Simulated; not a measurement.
# NbCl₂O (doublet): geometry optimisation

Aim: relax a generated start of NbCl₂O (doublet) and see which bonds hold.

Computed with an electronic-structure code, Gaussian basis. Level: UKS PBE0/def2-TZVP.

## Step 1: The system as given

4 atoms, charge 0, spin multiplicity 2.

Atoms are counted from 1 here; the program's logs count them from 0.

Bond lengths: Nb1–O2 1.674 Å, Nb1–Cl3 2.170 Å, Nb1–Cl4 2.170 Å. Angles: O2–Nb1–Cl3 120.1°, O2–Nb1–Cl4 120.1°, Cl3–Nb1–Cl4 119.7°.

The start was built by rule and, where that kept it together, relaxed with GFN2-xTB. Sticks and bond lists go by distance. No spin-orbit coupling is included. Elements past krypton take def2 core potentials.

## Step 2: The run

in.yaml

```yaml
crystal:
  periodic: [false, false, false]
  atoms:
    - {symbol: Nb, position_ang: [0.280454, 0.001761, -0.008163]}
    - {symbol: O, position_ang: [1.953840, 0.012267, -0.056866]}
    - {symbol: Cl, position_ang: [-0.820109, 1.871865, 0.024079]}
    - {symbol: Cl, position_ang: [-0.796572, -1.882015, 0.022974]}
basis:
  gaussian: {orbitals: def2-TZVP}
magnetization: {spin_polarized: true, initial_magnetization: 1}
hamiltonian: {xc: pbe0}
relax: {f_tol: 0.004, max_steps: 80}
```

The run is started by

```bash
> dft run in.yaml --threads 1 --pin off --events-out ev --progress --plain --max-ram 2176MiB
```

What it wrote:

```text
Functional definition: PBE0
  name "PBE0"
  cite "Adamo & Barone, J. Chem. Phys. 110, 6158 (1999) doi:10.1063/1.478522"
  cite "Perdew, Burke & Ernzerhof, Phys. Rev. Lett. 77, 3865 (1996) doi:10.1103/PhysRevLett.77.3865"
  parent pbe
  parameter a = 0.25
  parameter kappa = 0.804
  parameter beta = 0.06672455060314922
  exchange = (1 - a)*pbe_x(kappa = kappa, mu = beta*pi^2/3) + a*exact_x
  correlation = pbe_c(beta = beta)
1058 factors; their error is unknown
mean field evaluation 1: about -28629.7268 eV, gradient 4.8e1 eV
mean field evaluation 2: about -28491.3091 eV, gradient 1.7e2 eV
mean field evaluation 4: about -28637.4372 eV, gradient 1.1e1 eV
mean field evaluation 8: about -28638.0245 eV, gradient 1.5e-1 eV
mean field evaluation 16: about -28638.1281 eV, gradient 1.1e-3 eV
mean field -28638.12812196 eV, -1052.4317968617 hartree, gradient 3.4e-5 eV, S^2 0.755684; 1 other end points of the search recorded, 0 dependent functions left out
the calculation of the forces begins
reference -28638.12816396 eV, -1052.4317984050 hartree; 28, 27 occupied and 117, 118 virtual orbitals, 1058 factors
relax step   1: F+E_penalty+E_count = -28638.12812196 eV  Δ(F+E_penalty+E_count) = +0.000e0 eV  max|allowed force component| = 2.472e0 eV/Å  Δτ_max = 0.0000 Å  (49 SCF iters, accepted)
these checks for a lower state are left out or cut short: starts, cluster_reference, orbital_swaps, neighbouring_geometries, increment
1058 factors; their error is unknown
mean field evaluation 32: about -28638.4594 eV, gradient 4.1e-4 eV
mean field -28638.45935153 eV, -1052.4439693238 hartree, gradient 1.7e-5 eV, S^2 0.756959; 0 other end points of the search recorded, 0 dependent functions left out
the calculation of the forces begins
reference -28638.45939256 eV, -1052.4439708315 hartree; 28, 27 occupied and 117, 118 virtual orbitals, 1058 factors
relax step   2: F+E_penalty+E_count = -28638.45935153 eV  Δ(F+E_penalty+E_count) = -3.312e-1 eV  max|allowed force component| = 6.052e-1 eV/Å  Δτ_max = 0.1813 Å  (52 SCF iters, accepted)
these checks for a lower state are left out or cut short: starts, cluster_reference, orbital_swaps, neighbouring_geometries, increment
1058 factors; their error is unknown
mean field -28638.47958130 eV, -1052.4447127540 hartree, gradient 2.6e-5 eV, S^2 0.756734; 0 other end points of the search recorded, 0 dependent functions left out
the calculation of the forces begins
reference -28638.47962231 eV, -1052.4447142611 hartree; 28, 27 occupied and 117, 118 virtual orbitals, 1058 factors
relax step   3: F+E_penalty+E_count = -28638.47958130 eV  Δ(F+E_penalty+E_count) = -2.023e-2 eV  max|allowed force component| = 2.357e-1 eV/Å  Δτ_max = 0.0433 Å  (46 SCF iters, accepted)
these checks for a lower state are left out or cut short: starts, cluster_reference, orbital_swaps, neighbouring_geometries, increment
1058 factors; their error is unknown
mean field -28638.47950692 eV, -1052.4447100209 hartree, gradient 1.7e-5 eV, S^2 0.756481; 0 other end points of the search recorded, 0 dependent functions left out
the calculation of the forces begins
reference -28638.47954796 eV, -1052.4447115289 hartree; 28, 27 occupied and 117, 118 virtual orbitals, 1058 factors
relax step   4: F+E_penalty+E_count = -28638.47950692 eV  Δ(F+E_penalty+E_count) = +7.437e-5 eV  max|allowed force component| = 3.342e-1 eV/Å  Δτ_max = 0.0098 Å  (45 SCF iters, rejected (line search))
these checks for a lower state are left out or cut short: starts, cluster_reference, orbital_swaps, neighbouring_geometries, increment
1058 factors; their error is unknown
mean field -28638.48032419 eV, -1052.4447400548 hartree, gradient 1.8e-5 eV, S^2 0.756629; 0 other end points of the search recorded, 0 dependent functions left out
the calculation of the forces begins
reference -28638.48036521 eV, -1052.4447415624 hartree; 28, 27 occupied and 117, 118 virtual orbitals, 1058 factors
relax step   5: F+E_penalty+E_count = -28638.48032419 eV  Δ(F+E_penalty+E_count) = -7.429e-4 eV  max|allowed force component| = 2.617e-2 eV/Å  Δτ_max = 0.0048 Å  (46 SCF iters, accepted)
these checks for a lower state are left out or cut short: starts, cluster_reference, orbital_swaps, neighbouring_geometries, increment
1058 factors; their error is unknown
mean field evaluation 64: about -28638.4805 eV, gradient 4.0e-4 eV
mean field -28638.48052963 eV, -1052.4447476046 hartree, gradient 1.8e-5 eV, S^2 0.756624; 0 other end points of the search recorded, 0 dependent functions left out
the calculation of the forces begins
reference -28638.48057064 eV, -1052.4447491116 hartree; 28, 27 occupied and 117, 118 virtual orbitals, 1058 factors
relax step   6: F+E_penalty+E_count = -28638.48052963 eV  Δ(F+E_penalty+E_count) = -2.054e-4 eV  max|allowed force component| = 1.670e-3 eV/Å  Δτ_max = 0.0083 Å  (44 SCF iters, accepted)
1058 factors; their error is unknown
mean field -28638.48052963 eV, -1052.4447476046 hartree, gradient 1.8e-5 eV, S^2 0.756624; 2 other end points of the search recorded, 0 dependent functions left out
the calculation of the forces begins
reference -28638.48057064 eV, -1052.4447491116 hartree; 28, 27 occupied and 117, 118 virtual orbitals, 1058 factors
Total energy: -28638.48057064 eV, -1052.4447491116 hartree
Atom 0 at     0.222141     0.001395    -0.006465 Å, force    -0.001670    -0.000010     0.000049 eV/Å
Atom 1 at     1.900486     0.011932    -0.055313 Å, force     0.000232     0.000001    -0.000007 eV/Å
Atom 2 at    -0.765531     2.072503     0.022513 Å, force     0.000715     0.000552    -0.000021 eV/Å
Atom 3 at    -0.739483    -2.081952     0.021290 Å, force     0.000722    -0.000543    -0.000021 eV/Å
Dipole moment:    -0.223761    -0.001405     0.006513 e Å
```

It took 2.5 min on 1 thread of Arm Neoverse N1, shared host; peak memory 0.41 GiB.

Along the way:

| step | energy from step 1 (eV) | largest force component (eV/Å) |
| --- | --- | --- |
| 1 | 0.0000 | 2.4725 |
| 2 | -0.3312 | 0.6052 |
| 3 | -0.3515 | 0.2357 |
| 4 | -0.3514 | 0.3342 |
| 5 | -0.3522 | 0.0262 |
| 6 | -0.3524 | 0.0017 |

Close pairs (by a distance rule), those that changed most:

| bond | before (Å) | after (Å) | change (Å) |
| --- | --- | --- | --- |
| Nb1–Cl3 | 2.170 | 2.295 | +0.125 |
| Nb1–Cl4 | 2.170 | 2.295 | +0.125 |
| Nb1–O2 | 1.674 | 1.679 | +0.005 |

Mulliken charges at the end point, from the report:

| atom | value (e) |
| --- | --- |
| Nb1 | 1.30 |
| O2 | -0.51 |
| Cl3 | -0.39 |
| Cl4 | -0.39 |

At the end: Bond lengths: Nb1–O2 1.679 Å, Nb1–Cl3 2.295 Å, Nb1–Cl4 2.295 Å. Angles: O2–Nb1–Cl3 115.1°, O2–Nb1–Cl4 115.1°, Cl3–Nb1–Cl4 129.7°.

## Step 3: What came out

| quantity | value |
| --- | --- |
| steps | 6 |
| energy gained | 0.352 eV |
| shift from the start (rms) | 0.152 Å |
| total energy | -28638.4806 eV |
| dipole moment | 1.08 D |
| ⟨S²⟩ | 0.757 |

**Reading.** The bonds of the start are those of the end. Nb1–Cl3 went from 2.170 to 2.295 Å. No vibrations were run, so this is a stationary point, not a proven minimum, and this spin need not be the ground state's.
